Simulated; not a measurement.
# H₄InO₂Si radical: single points with varied inputs, part 2 of 2

Gaussian basis; the settings change from run to run. The steps go on from the part before.

### 6 PBE/ANO-RCC-VTZP

Options: D4 dispersion, high accuracy, the search for lower states set to off.

in.yaml

```yaml
crystal:
  periodic: [false, false, false]
  atoms:
    - {symbol: O, position_ang: [-1.599107, 2.778239, -0.886380]}
    - {symbol: In, position_ang: [-1.681690, 0.842156, -0.387686]}
    - {symbol: O, position_ang: [0.134199, 0.081156, -0.003447]}
    - {symbol: Si, position_ang: [0.790449, -1.346229, 0.430022]}
    - {symbol: H, position_ang: [-0.678861, 3.065916, -0.870828]}
    - {symbol: H, position_ang: [0.776526, -2.323802, -0.696310]}
    - {symbol: H, position_ang: [2.202007, -1.125473, 0.845490]}
    - {symbol: H, position_ang: [0.056477, -1.971962, 1.569139]}
basis:
  gaussian: {orbitals: ANO-RCC-VTZP}
magnetization: {spin_polarized: true, initial_magnetization: 1}
hamiltonian: {xc: {name: PBE}, dispersion: d4}
accuracy: high
scf: {lower_state_search: off}
output: {forces: true}
```

Started as:

```sh
$ dft run in.yaml --threads 4 --pin off --events-out ev --progress --plain --max-ram 10444MiB
```

Standard output:

```text
Functional definition: PBE
  name "PBE"
  cite "Perdew, Burke & Ernzerhof, Phys. Rev. Lett. 77, 3865 (1996) doi:10.1103/PhysRevLett.77.3865"
  parent pbe
  parameter kappa = 0.804
  parameter beta = 0.06672455060314922
  exchange = pbe_x(kappa = kappa, mu = beta*pi^2/3)
  correlation = pbe_c(beta = beta)
these checks for a lower state are left out or cut short: stability, starts, cluster_reference, orbital_swaps, neighbouring_geometries, increment
4087 factors; integrals over basis functions are off by at most 4.9e-9 eV
mean field evaluation 1: about -172050.4181 eV, gradient 7.1e1 eV
mean field evaluation 2: about -171820.3579 eV, gradient 1.9e2 eV
mean field evaluation 4: about -172067.1386 eV, gradient 1.9e1 eV
mean field evaluation 8: about -172068.4052 eV, gradient 4.6e-1 eV
mean field evaluation 16: about -172068.4046 eV, gradient 5.0e-4 eV
mean field -172068.40461337 eV, -6323.3972373878 hartree, gradient 5.5e-8 eV, S^2 0.752061; 0 other end points of the search recorded, 0 dependent functions left out
the calculation of the forces begins
reference -172068.40462186 eV, -6323.3972376995 hartree; 42, 41 occupied and 176, 177 virtual orbitals, 4087 factors
Total energy: -172068.56733554 eV, -6323.4032173172 hartree
Relativity: scalar
Atom 0 at    -1.599107     2.778239    -0.886380 Å, force    -0.483033     0.408888    -0.155159 eV/Å
Atom 1 at    -1.681690     0.842156    -0.387686 Å, force    -0.474753    -0.348491     0.041175 eV/Å
Atom 2 at     0.134199     0.081156    -0.003447 Å, force     0.158205     0.541074    -0.112247 eV/Å
Atom 3 at     0.790449    -1.346229     0.430022 Å, force     0.216850    -0.646852     0.172168 eV/Å
Atom 4 at    -0.678861     3.065916    -0.870828 Å, force     0.494028     0.146069     0.011437 eV/Å
Atom 5 at     0.776526    -2.323802    -0.696310 Å, force     0.007949    -0.096801    -0.116414 eV/Å
Atom 6 at     2.202007    -1.125473     0.845490 Å, force     0.144138     0.055510     0.037684 eV/Å
Atom 7 at     0.056477    -1.971962     1.569139 Å, force    -0.063384    -0.059396     0.121357 eV/Å
Dipole moment:    -0.192258    -0.136368     0.017650 e Å
Checks for a lower state left out: stability, starts, cluster_reference, orbital_swaps, neighbouring_geometries, increment
```

Wall time 2.2 min (4 threads of Arm Neoverse V2, shared host); peak memory 1.3 GiB.

Largest force 0.704 eV/Å, dipole 1.14 D, ⟨S²⟩ 0.752.

### 7 r2SCAN0/STO-3G

Options: multiplicity 4, restricted open-shell orbitals, atoms shaken by 0.15 Å, a grid of angular degree 23, a point charge of 2.00 e beside it, D3(BJ) dispersion, high accuracy.

in.yaml

```yaml
crystal:
  periodic: [false, false, false]
  atoms:
    - {symbol: O, position_ang: [-1.504187, 2.436401, -0.750794]}
    - {symbol: In, position_ang: [-1.734498, 0.724874, -0.213578]}
    - {symbol: O, position_ang: [0.164984, -0.027220, 0.135003]}
    - {symbol: Si, position_ang: [0.613080, -1.256035, 0.572395]}
    - {symbol: H, position_ang: [-0.578174, 3.115678, -0.696230]}
    - {symbol: H, position_ang: [0.654796, -2.142421, -0.763659]}
    - {symbol: H, position_ang: [2.091552, -0.973002, 0.773275]}
    - {symbol: H, position_ang: [-0.189148, -2.192178, 1.483226]}
basis:
  gaussian: {orbitals: STO-3G, final_grid: {core_spheres: 8, valence_spheres: 7, degree: 23}, point_charges: [{charge: 2.00, position_ang: [5.725, -0.345, 0.778]}]}
magnetization: {spin_polarized: false, initial_magnetization: 3}
hamiltonian: {xc: {name: r2SCAN0}, dispersion: d3bj}
accuracy: high
output: {forces: true}
```

Same command.

Standard output:

```text
Warning: the engine holds no damping parameters fitted to this dispersion correction and functional, so the run takes those fitted to r2scan0 beside the three-body term, which d3bj leaves out (hamiltonian.dispersion, under Limitations)
Functional definition: r2SCAN0
  name "r2SCAN0"
  cite "Bursch, Neugebauer, Ehlert & Grimme, J. Chem. Phys. 156, 134105 (2022) doi:10.1063/5.0086040"
  cite "Furness, Kaplan, Ning, Perdew & Sun, J. Phys. Chem. Lett. 11, 8208 (2020) doi:10.1021/acs.jpclett.0c02405"
  cite "Furness, Kaplan, Ning, Perdew & Sun, J. Phys. Chem. Lett. 11, 9248 (2020) doi:10.1021/acs.jpclett.0c03077"
  parent r2scan
  parameter a = 0.25
  parameter k0 = 0.174
  parameter k1 = 0.065
  parameter a1 = 4.9479
  exchange = (1 - a)*r2scan_x(k0 = k0, k1 = k1, a1 = a1) + a*exact_x
  correlation = r2scan_c
986 factors; integrals over basis functions are off by at most 1.7e-8 eV
mean field evaluation 1: about -166571.2124 eV, gradient 3.7e1 eV
mean field evaluation 2: about -166571.2004 eV, gradient 3.7e1 eV
mean field evaluation 4: about -166573.3149 eV, gradient 3.7e1 eV
mean field evaluation 8: about -166576.2527 eV, gradient 1.8e1 eV
mean field evaluation 16: about -166579.1024 eV, gradient 2.0e-1 eV
mean field evaluation 32: about -166579.1123 eV, gradient 2.8e-8 eV
mean field evaluation 64: about -166578.9842 eV, gradient 1.8e-1 eV
mean field -166579.11230316 eV, -6121.6694657634 hartree, gradient 2.8e-8 eV, S^2 3.750000; 6 other end points of the search recorded, 0 dependent functions left out
the calculation of the forces begins
reference -166579.11230454 eV, -6121.6694658140 hartree; 43, 40 occupied and 7, 10 virtual orbitals, 986 factors
Total energy: -166579.16359665 eV, -6121.6713507643 hartree
Atom 0 at    -1.504187     2.436401    -0.750794 Å, force     4.648708     3.822060    -0.191713 eV/Å
Atom 1 at    -1.734498     0.724874    -0.213578 Å, force     1.365704    -2.238183     0.915935 eV/Å
Atom 2 at     0.164984    -0.027220     0.135003 Å, force    -8.899835    18.492441    -5.530094 eV/Å
Atom 3 at     0.613080    -1.256035     0.572395 Å, force     6.027742   -18.508791     1.862425 eV/Å
Atom 4 at    -0.578174     3.115678    -0.696230 Å, force    -4.041154    -2.746398    -0.141181 eV/Å
Atom 5 at     0.654796    -2.142421    -0.763659 Å, force     0.357807     0.834027     2.414843 eV/Å
Atom 6 at     2.091552    -0.973002     0.773275 Å, force    -0.570405    -0.908124     0.946274 eV/Å
Atom 7 at    -0.189148    -2.192178     1.483226 Å, force     1.422401     1.364622    -0.244436 eV/Å
Dipole moment:    -0.668168     0.876578    -0.031098 e Å
```

Wall time 6.5 s (4 threads of Arm Neoverse V2, shared host).

Largest force 21.255 eV/Å, dipole 5.30 D.

### 8 B3LYP5/def2-TZVPD

This run has charge +1, multiplicity 1, atoms shaken by 0.08 Å, density fitting with def2-universal-jkfit.

in.yaml

```yaml
crystal:
  periodic: [false, false, false]
  atoms:
    - {symbol: O, position_ang: [-1.601804, 2.774281, -0.941274]}
    - {symbol: In, position_ang: [-1.742455, 0.858647, -0.304598]}
    - {symbol: O, position_ang: [0.189639, 0.037378, -0.045224]}
    - {symbol: Si, position_ang: [0.644118, -1.439502, 0.420460]}
    - {symbol: H, position_ang: [-0.818782, 3.043542, -0.784535]}
    - {symbol: H, position_ang: [0.685830, -2.293501, -0.724674]}
    - {symbol: H, position_ang: [2.123263, -1.113104, 0.765516]}
    - {symbol: H, position_ang: [0.059410, -1.995495, 1.576732]}
basis:
  gaussian: {orbitals: def2-TZVPD, fitting: {mean_field: def2-universal-jkfit}}
total_charge: 1
hamiltonian: {xc: {name: B3LYP5}}
output: {forces: true}
```

Same command.

Standard output:

```text
Functional definition: B3LYP5
  name "B3LYP5"
  cite "Stephens, Devlin, Chabalowski & Frisch, J. Phys. Chem. 98, 11623 (1994) doi:10.1021/j100096a001"
  cite "Becke, Phys. Rev. A 38, 3098 (1988) doi:10.1103/PhysRevA.38.3098"
  cite "Lee, Yang & Parr, Phys. Rev. B 37, 785 (1988) doi:10.1103/PhysRevB.37.785"
  cite "Vosko, Wilk & Nusair, Can. J. Phys. 58, 1200 (1980) doi:10.1139/p80-159"
  parameter a0 = 0.2
  parameter ax = 0.72
  parameter ac = 0.81
  exchange = (1 - a0 - ax)*slater_x + ax*b88_x + a0*exact_x
  correlation = (1 - ac)*vwn5_c + ac*lyp_c
572 factors; integrals over basis functions are off by at most 8.8e-1 eV
mean field evaluation 1: about -17168.8447 eV, gradient 1.3e2 eV
mean field evaluation 2: about -16905.2197 eV, gradient 3.0e2 eV
mean field evaluation 4: about -17187.9589 eV, gradient 6.4e1 eV
mean field evaluation 8: about -17201.2384 eV, gradient 1.4e0 eV
mean field evaluation 16: about -17201.2431 eV, gradient 2.6e-4 eV
mean field -17201.24314629 eV, -632.1340262049 hartree, gradient 2.3e-5 eV, S^2 0.000000; 0 other end points of the search recorded, 0 dependent functions left out
the calculation of the forces begins
reference -17201.24344556 eV, -632.1340372027 hartree; 27, 27 occupied and 188, 188 virtual orbitals, 572 factors
Total energy: -17201.24344556 eV, -632.1340372027 hartree
Atom 0 at    -1.601804     2.774281    -0.941274 Å, force    -9.919094    -4.028242    -1.621098 eV/Å
Atom 1 at    -1.742455     0.858647    -0.304598 Å, force     2.241255     0.904685    -0.384316 eV/Å
Atom 2 at     0.189639     0.037378    -0.045224 Å, force    -2.792350     1.680404    -0.118508 eV/Å
Atom 3 at     0.644118    -1.439502     0.420460 Å, force     2.862051    -0.572641    -0.137584 eV/Å
Atom 4 at    -0.818782     3.043542    -0.784535 Å, force     9.338177     3.209745     1.915432 eV/Å
Atom 5 at     0.685830    -2.293501    -0.724674 Å, force    -0.230560    -0.765190    -0.631931 eV/Å
Atom 6 at     2.123263    -1.113104     0.765516 Å, force    -0.626783    -0.037168    -0.117706 eV/Å
Atom 7 at     0.059410    -1.995495     1.576732 Å, force    -0.872695    -0.391593     1.095712 eV/Å
Dipole moment:    -0.375228    -0.439721     0.249663 e Å
```

Wall time 2.8 s (4 threads of Arm Neoverse V2, shared host); peak memory 0.32 GiB.

Largest force 10.828 eV/Å.

### 9 All runs side by side

```csv
level,charge,multiplicity,geometry,functions,energy (eV),time
BHLYP/def2-SVPD,0,2,shaken,134,-17200.760,4.2 s
B2PLYP/def2-SVP,0,2,relaxed,92,-17191.206,2.4 s
B3LYP5/def2-SVPD,1,1,"shaken, point charge",134,-17181.286,6.5 s
B3LYP5/def2-TZVPD,0,2,relaxed,215,-17211.110,20 s
PBE/ANO-RCC-VTZP,0,2,relaxed,218,-172068.567,2.2 min
r2SCAN0/STO-3G,0,4,"shaken, point charge",50,-166579.164,6.5 s
B3LYP5/def2-TZVPD,1,1,shaken,215,-17201.243,2.8 s
```

### 10 Results

The summary covers parts 1 to 2.

```
                                         quantity                      value
                                             runs                          7
                                         quickest     B2PLYP/def2-SVP, 2.4 s
                                          slowest  PBE/ANO-RCC-VTZP, 2.2 min
spread of total energies, same state and geometry                154877.4 eV
                  dipole, same state and geometry             1.14 to 1.36 D
```

What this shows: Run time spans a factor of 55, from B2PLYP/def2-SVP to PBE/ANO-RCC-VTZP. The jobs differ in tasks and options as well as level. Total energies at one charge and spin differ by 154877 eV between levels, so only differences within one level mean anything. At the PBE0-D4/def2-TZVP geometry and in the same state, runs without warnings or point charges leave forces up to 0.70 eV/Å (PBE/ANO-RCC-VTZP), against 6.3 eV/Å where the atoms were moved.
